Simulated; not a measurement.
# C2H5BO: single points with varied inputs, part 2 of 2

Gaussian basis; the settings change from run to run. The steps go on from the part before.

### 6 BLYP/x2c-TZVPPall

Set apart from the defaults: density fitting with cc-pVTZ-jkfit.

in.yaml

```yaml
crystal:
  periodic: [false, false, false]
  atoms:
    - {symbol: B, position_ang: [-0.709001, 1.125379, -0.832884]}
    - {symbol: C, position_ang: [0.113221, 0.029250, -0.171002]}
    - {symbol: C, position_ang: [0.459154, -0.950497, 0.865808]}
    - {symbol: O, position_ang: [0.754361, 0.240382, -1.211612]}
    - {symbol: H, position_ang: [-1.612712, 0.809066, -1.546393]}
    - {symbol: H, position_ang: [-0.476466, 2.262269, -0.551379]}
    - {symbol: H, position_ang: [-0.381861, -1.638194, 0.992549]}
    - {symbol: H, position_ang: [1.369459, -1.498315, 0.619047]}
    - {symbol: H, position_ang: [0.572444, -0.425638, 1.818767]}
basis:
  gaussian: {orbitals: x2c-TZVPPall, fitting: {mean_field: cc-pVTZ-jkfit}}
hamiltonian: {xc: {name: BLYP}}
output: {forces: true}
```

Started as:

```console
dft run in.yaml --threads 2 --pin off --events-out ev --progress --plain --max-ram 4352MiB
```

The program printed:

```text
Functional definition: BLYP
  name "BLYP"
  cite "Becke, Phys. Rev. A 38, 3098 (1988) doi:10.1103/PhysRevA.38.3098"
  cite "Lee, Yang & Parr, Phys. Rev. B 37, 785 (1988) doi:10.1103/PhysRevB.37.785"
  parameter beta = 0.0042
  parameter a = 0.04918
  parameter b = 0.132
  parameter c = 0.2533
  parameter d = 0.349
  exchange = b88_x(beta = beta)
  correlation = lyp_c(a = a, b = b, c = c, d = d)
466 factors; integrals over basis functions are off by at most 7.1e-1 eV
mean field evaluation 1: about -4871.4034 eV, gradient 6.3e1 eV
mean field evaluation 2: about -4860.9848 eV, gradient 9.0e1 eV
mean field evaluation 4: about -4880.3859 eV, gradient 8.7e0 eV
mean field evaluation 8: about -4880.5378 eV, gradient 2.1e-1 eV
mean field -4880.53788795 eV, -179.3564592346 hartree, gradient 6.6e-5 eV, S^2 0.000000; 0 other end points of the search recorded, 0 dependent functions left out
the calculation of the forces begins
reference -4880.53823728 eV, -179.3564720724 hartree; 15, 15 occupied and 179, 179 virtual orbitals, 466 factors
Total energy: -4880.53823728 eV, -179.3564720724 hartree
Relativity: scalar
Atom 0 at    -0.709001     1.125379    -0.832884 Å, force    -0.443183     0.312261     0.050120 eV/Å
Atom 1 at     0.113221     0.029250    -0.171002 Å, force    -0.624823    -0.009205     0.727117 eV/Å
Atom 2 at     0.459154    -0.950497     0.865808 Å, force     0.044975    -0.139745     0.152434 eV/Å
Atom 3 at     0.754361     0.240382    -1.211612 Å, force     1.018680    -0.023138    -1.130412 eV/Å
Atom 4 at    -1.612712     0.809066    -1.546393 Å, force    -0.020058     0.032406    -0.004812 eV/Å
Atom 5 at    -0.476466     2.262269    -0.551379 Å, force    -0.029967     0.019595    -0.013814 eV/Å
Atom 6 at    -0.381861    -1.638194     0.992549 Å, force    -0.116383    -0.129931     0.053258 eV/Å
Atom 7 at     1.369459    -1.498315     0.619047 Å, force     0.147574    -0.109882    -0.008692 eV/Å
Atom 8 at     0.572444    -0.425638     1.818767 Å, force     0.023184     0.047640     0.174801 eV/Å
Dipole moment:     0.083725    -0.410716     0.504935 e Å
```

It took 1.8 s on 2 threads of Arm Neoverse V2, shared host.

Largest force 1.522 eV/Å, dipole 3.15 D.

### 7 BCCD(T)/STO-3G

This run has the search for lower states set to light.

Changes to in.yaml since step 6:

```diff
@@ -13,4 +13,5 @@
 basis:
-  gaussian: {orbitals: x2c-TZVPPall, fitting: {mean_field: cc-pVTZ-jkfit}}
-hamiltonian: {xc: {name: BLYP}}
-output: {forces: true}
+  gaussian: {orbitals: STO-3G}
+hamiltonian: {xc: {name: HF}}
+correlation: {method: bccd_t}
+scf: {lower_state_search: light}
```

Launched as before.

The program printed:

```text
Functional definition: HF
  name "HF"
  cite "Fock, Z. Phys. 61, 126 (1930) doi:10.1007/BF01340294"
  parent pbe
  exchange = exact_x
  correlation = 0
349 factors; integrals over basis functions are off by at most 6.0e-5 eV
mean field evaluation 1: about -4783.1910 eV, gradient 2.8e1 eV
mean field evaluation 2: about -4783.3320 eV, gradient 2.8e1 eV
mean field evaluation 4: about -4785.9987 eV, gradient 2.5e0 eV
mean field evaluation 8: about -4786.0349 eV, gradient 1.3e-4 eV
mean field evaluation 16: about -4785.8619 eV, gradient 2.5e0 eV
mean field -4786.03315103 eV, -175.8834742107 hartree, gradient 2.5e-6 eV, S^2 0.000000; 0 other end points of the search recorded, 0 dependent functions left out; unrestricted orbitals would lower it
4 core orbitals not correlated: weight in the atoms' cores, before any rotation towards them, 1.000 or more for the frozen orbitals, at most 0.000 for the correlated occupied ones
reference -4786.03315103 eV, -175.8834742107 hartree; 11, 11 occupied and 10, 10 virtual orbitals, 349 factors
second order -5.84968553 eV of doubles, -0.00000000 eV of singles
cycle   1  -6.36380597 eV  change   -5.1e-1 eV  update   1.2e-1
cycle   2  -6.77547584 eV  change   -4.1e-1 eV  update   5.0e-2
cycle   3  -6.97296243 eV  change   -2.0e-1 eV  update   2.2e-2
cycle   4  -6.97913860 eV  change   -6.2e-3 eV  update   4.9e-3
cycle   5  -6.98145117 eV  change   -2.3e-3 eV  update   1.6e-3
cycle   6  -6.98096394 eV  change    4.9e-4 eV  update   5.2e-4
cycle   7  -6.98073958 eV  change    2.2e-4 eV  update   2.0e-4
cycle   8  -6.98098330 eV  change   -2.4e-4 eV  update   6.9e-5
cycle   9  -6.98103374 eV  change   -5.0e-5 eV  update   2.0e-5
cycle  10  -6.98102465 eV  change    9.1e-6 eV  update   7.8e-6
perturbative correction -0.24283272 eV, -0.0089239378 hartree
Total energy: -4793.25700841 eV, -176.1489460726 hartree
```

Run time: 0.2 s. Hardware: 2 threads of Arm Neoverse V2, shared host.

### 8 BLYP/cc-pVDZ

Set apart from the defaults: relativity set to scalar.

Changes to in.yaml since step 7:

```diff
@@ -13,5 +13,4 @@
 basis:
-  gaussian: {orbitals: STO-3G}
-hamiltonian: {xc: {name: HF}}
-correlation: {method: bccd_t}
-scf: {lower_state_search: light}
+  gaussian: {orbitals: cc-pVDZ}
+hamiltonian: {xc: {name: BLYP}, pseudopotentials: {relativity: scalar}}
+output: {forces: true}
```

Same command.

The program printed:

```text
Functional definition: BLYP
  name "BLYP"
  cite "Becke, Phys. Rev. A 38, 3098 (1988) doi:10.1103/PhysRevA.38.3098"
  cite "Lee, Yang & Parr, Phys. Rev. B 37, 785 (1988) doi:10.1103/PhysRevB.37.785"
  parameter beta = 0.0042
  parameter a = 0.04918
  parameter b = 0.132
  parameter c = 0.2533
  parameter d = 0.349
  exchange = b88_x(beta = beta)
  correlation = lyp_c(a = a, b = b, c = c, d = d)
939 factors; their error is unknown
mean field evaluation 1: about -4871.9120 eV, gradient 5.0e1 eV
mean field evaluation 2: about -4866.7285 eV, gradient 6.9e1 eV
mean field evaluation 4: about -4878.2871 eV, gradient 4.9e0 eV
mean field evaluation 8: about -4878.3444 eV, gradient 1.5e-1 eV
mean field evaluation 16: about -4878.2997 eV, gradient 5.4e-5 eV
mean field -4878.29965179 eV, -179.2742055728 hartree, gradient 5.4e-5 eV, S^2 0.000000; 0 other end points of the search recorded, 0 dependent functions left out
the calculation of the forces begins
reference -4878.29995469 eV, -179.2742167045 hartree; 15, 15 occupied and 66, 66 virtual orbitals, 939 factors
Total energy: -4878.29995469 eV, -179.2742167045 hartree
Relativity: scalar
Atom 0 at    -0.709001     1.125379    -0.832884 Å, force    -0.444008     0.267668     0.116386 eV/Å
Atom 1 at     0.113221     0.029250    -0.171002 Å, force    -0.808385    -0.064640     1.017865 eV/Å
Atom 2 at     0.459154    -0.950497     0.865808 Å, force     0.043864    -0.052973     0.025796 eV/Å
Atom 3 at     0.754361     0.240382    -1.211612 Å, force     1.356846    -0.030944    -1.505587 eV/Å
Atom 4 at    -1.612712     0.809066    -1.546393 Å, force    -0.314085    -0.076417    -0.232857 eV/Å
Atom 5 at    -0.476466     2.262269    -0.551379 Å, force     0.048042     0.386575     0.083884 eV/Å
Atom 6 at    -0.381861    -1.638194     0.992549 Å, force    -0.407654    -0.359186     0.100485 eV/Å
Atom 7 at     1.369459    -1.498315     0.619047 Å, force     0.471467    -0.297550    -0.106656 eV/Å
Atom 8 at     0.572444    -0.425638     1.818767 Å, force     0.053914     0.227466     0.500685 eV/Å
Dipole moment:     0.120343    -0.422227     0.480042 e Å
```

Run time: 0.95 s. Hardware: 2 threads of Arm Neoverse V2, shared host.

Largest force 2.027 eV/Å, dipole 3.12 D.

### 9 CAM-B3LYP/cc-pVDZ

Options: unrestricted orbitals, atoms shaken by 0.15 Å, a grid of angular degree 47, D4 dispersion.

in.yaml

```yaml
crystal:
  periodic: [false, false, false]
  atoms:
    - {symbol: B, position_ang: [-1.022939, 1.201276, -1.134380]}
    - {symbol: C, position_ang: [0.171760, 0.212120, -0.111029]}
    - {symbol: C, position_ang: [0.477013, -0.819615, 0.623602]}
    - {symbol: O, position_ang: [0.744650, 0.290618, -1.299268]}
    - {symbol: H, position_ang: [-1.574240, 0.737285, -1.650126]}
    - {symbol: H, position_ang: [-0.331709, 2.343638, -0.605989]}
    - {symbol: H, position_ang: [-0.599191, -1.742956, 0.786854]}
    - {symbol: H, position_ang: [1.355184, -1.604535, 0.920062]}
    - {symbol: H, position_ang: [0.492887, -0.521812, 1.823710]}
basis:
  gaussian: {orbitals: cc-pVDZ, final_grid: {core_spheres: 20, valence_spheres: 16, degree: 47}}
magnetization: {spin_polarized: true, initial_magnetization: 0}
hamiltonian: {xc: {name: CAM-B3LYP}, dispersion: d4}
```

Launched as before.

The program printed:

```text
Functional definition: CAM-B3LYP
  name "CAM-B3LYP"
  cite "Yanai, Tew & Handy, Chem. Phys. Lett. 393, 51 (2004) doi:10.1016/j.cplett.2004.06.011"
  cite "Iikura, Tsuneda, Yanai & Hirao, J. Chem. Phys. 115, 3540 (2001) doi:10.1063/1.1383587"
  cite "Becke, Phys. Rev. A 38, 3098 (1988) doi:10.1103/PhysRevA.38.3098"
  cite "Lee, Yang & Parr, Phys. Rev. B 37, 785 (1988) doi:10.1103/PhysRevB.37.785"
  cite "Vosko, Wilk & Nusair, Can. J. Phys. 58, 1200 (1980) doi:10.1139/p80-159"
  parameter alpha = 0.19
  parameter beta = 0.46
  parameter omega = 0.33/bohr
  parameter ac = 0.81
  # Exact exchange under (alpha + beta erf(omega r))/r, Becke's under what is left of 1/r.
  exchange = (1 - alpha - beta)*b88_x + beta*b88_x_sr(omega) + alpha*exact_x + beta*exact_x_lr(omega)
  correlation = (1 - ac)*vwn5_c + ac*lyp_c
939 factors; their error is unknown
273 factors; integrals over basis functions are off by at most 1.8e-5 eV
mean field evaluation 1: about -4863.6939 eV, gradient 3.1e1 eV
mean field evaluation 2: about -4854.8379 eV, gradient 5.7e1 eV
mean field evaluation 4: about -4868.0557 eV, gradient 3.0e0 eV
mean field evaluation 8: about -4868.1008 eV, gradient 5.9e-2 eV
mean field evaluation 16: about -4868.0684 eV, gradient 1.0e-4 eV
mean field -4868.06841432 eV, -178.8982145311 hartree, gradient 4.9e-5 eV, S^2 0.000000; 0 other end points of the search recorded, 0 dependent functions left out
reference -4868.06852889 eV, -178.8982187414 hartree; 15, 15 occupied and 66, 66 virtual orbitals, 939 factors
Total energy: -4868.18527082 eV, -178.9025089282 hartree
```

Run time: 2.5 s. Hardware: 2 threads of Arm Neoverse V2, shared host.

⟨S²⟩ 0.000.

### 10 wB97X-V/6-31++G**

in.yaml

```yaml
crystal:
  periodic: [false, false, false]
  atoms:
    - {symbol: B, position_ang: [-0.709001, 1.125379, -0.832884]}
    - {symbol: C, position_ang: [0.113221, 0.029250, -0.171002]}
    - {symbol: C, position_ang: [0.459154, -0.950497, 0.865808]}
    - {symbol: O, position_ang: [0.754361, 0.240382, -1.211612]}
    - {symbol: H, position_ang: [-1.612712, 0.809066, -1.546393]}
    - {symbol: H, position_ang: [-0.476466, 2.262269, -0.551379]}
    - {symbol: H, position_ang: [-0.381861, -1.638194, 0.992549]}
    - {symbol: H, position_ang: [1.369459, -1.498315, 0.619047]}
    - {symbol: H, position_ang: [0.572444, -0.425638, 1.818767]}
basis:
  gaussian: {orbitals: "6-31++G**"}
hamiltonian: {xc: {name: wB97X-V}}
```

The command is unchanged.

The program printed:

```text
Functional definition: wB97X-V
  name "wB97X-V"
  cite "Mardirossian & Head-Gordon, Phys. Chem. Chem. Phys. 16, 9904 (2014) doi:10.1039/C3CP54374A"
  cite "Becke, J. Chem. Phys. 107, 8554 (1997) doi:10.1063/1.475007"
  cite "Vydrov & Van Voorhis, J. Chem. Phys. 133, 244103 (2010) doi:10.1063/1.3521275"
  parameter omega = 0.3/bohr
  parameter cx = 0.167
  parameter cx1 = 0.603
  parameter cx2 = 1.194
  parameter css0 = 0.556
  parameter css1 = -0.257
  parameter cos0 = 1.219
  parameter cos1 = -1.850
  parameter b = 6.0
  parameter c = 0.01
  exchange = spin_sum(e_x_unif_sr(omega)*poly(b97_u_x, 1 - cx, cx1, cx2)) + cx*exact_x_sr(omega) + exact_x_lr(omega)
  correlation = spin_sum(e_c_pw_same_spin*poly(b97_u_same, css0, css1))
      + integral(e_c_pw_opposite_spin*poly(b97_u_opposite, cos0, cos1)) + vv10(b, c)
1025 factors; their error is unknown
268 factors; integrals over basis functions are off by at most 1.4e-5 eV
mean field evaluation 1: about -4873.2068 eV, gradient 4.0e1 eV
mean field evaluation 2: about -4873.7394 eV, gradient 4.1e1 eV
mean field evaluation 4: about -4876.6392 eV, gradient 1.8e0 eV
mean field evaluation 8: about -4876.6094 eV, gradient 4.5e-2 eV
mean field evaluation 16: about -4876.6094 eV, gradient 1.5e-5 eV
mean field -4876.60944139 eV, -179.2120914865 hartree, gradient 1.5e-5 eV, S^2 0.000000; 0 other end points of the search recorded, 0 dependent functions left out
reference -4876.60943732 eV, -179.2120913369 hartree; 15, 15 occupied and 91, 91 virtual orbitals, 1025 factors
Total energy: -4876.60943732 eV, -179.2120913369 hartree
```

Run time: 4 s. Hardware: 2 threads of Arm Neoverse V2, shared host.

### 11 The runs in one table

| level | charge | multiplicity | geometry | functions | energy (eV) | time |
| --- | --- | --- | --- | --- | --- | --- |
| B3LYP5/pcseg-2 | 0 | 1 | relaxed | 190 | -4877.020 | 2.6 s |
| r2SCANh/aug-cc-pVDZ | -1 | 2 | relaxed | 137 | -4874.906 | 35 s |
| wPBEh/aug-cc-pVTZ | 0 | 1 | scaled | 299 | -4865.865 | 4 s |
| PBE-QIDH/aug-cc-pVDZ | 0 | 3 | scaled, point charge | 137 | -4866.886 | 11 s |
| BLYP/x2c-TZVPPall | 0 | 1 | relaxed | 194 | -4880.538 | 1.8 s |
| BCCD(T)/STO-3G | 0 | 1 | relaxed | 25 | -4793.257 | 0.2 s |
| BLYP/cc-pVDZ | 0 | 1 | relaxed | 81 | -4878.300 | 0.95 s |
| CAM-B3LYP/cc-pVDZ | 0 | 1 | shaken | 81 | -4868.185 | 2.5 s |
| wB97X-V/6-31++G** | 0 | 1 | relaxed | 106 | -4876.609 | 4 s |

### 12 Summary of results

The summary covers parts 1 to 2.

| quantity | value |
| --- | --- |
| runs | 9 |
| quickest | BCCD(T)/STO-3G, 0.2 s |
| slowest | r2SCANh/aug-cc-pVDZ, 35 s |
| spread of total energies, same state and geometry | 87.3 eV |
| dipole, same state and geometry | 3.12 to 3.22 D |

What this shows: Run time spans a factor of 175, from BCCD(T)/STO-3G to r2SCANh/aug-cc-pVDZ. The jobs differ in tasks and options as well as level. Total energies at one charge and spin differ by 87 eV between levels, so only differences within one level mean anything. At the PBE0-D4/def2-TZVP geometry and in the same state, runs without warnings or point charges leave forces up to 2.03 eV/Å (BLYP/cc-pVDZ). At that geometry and state the dipole changes by 3 % between the lowest and highest value.
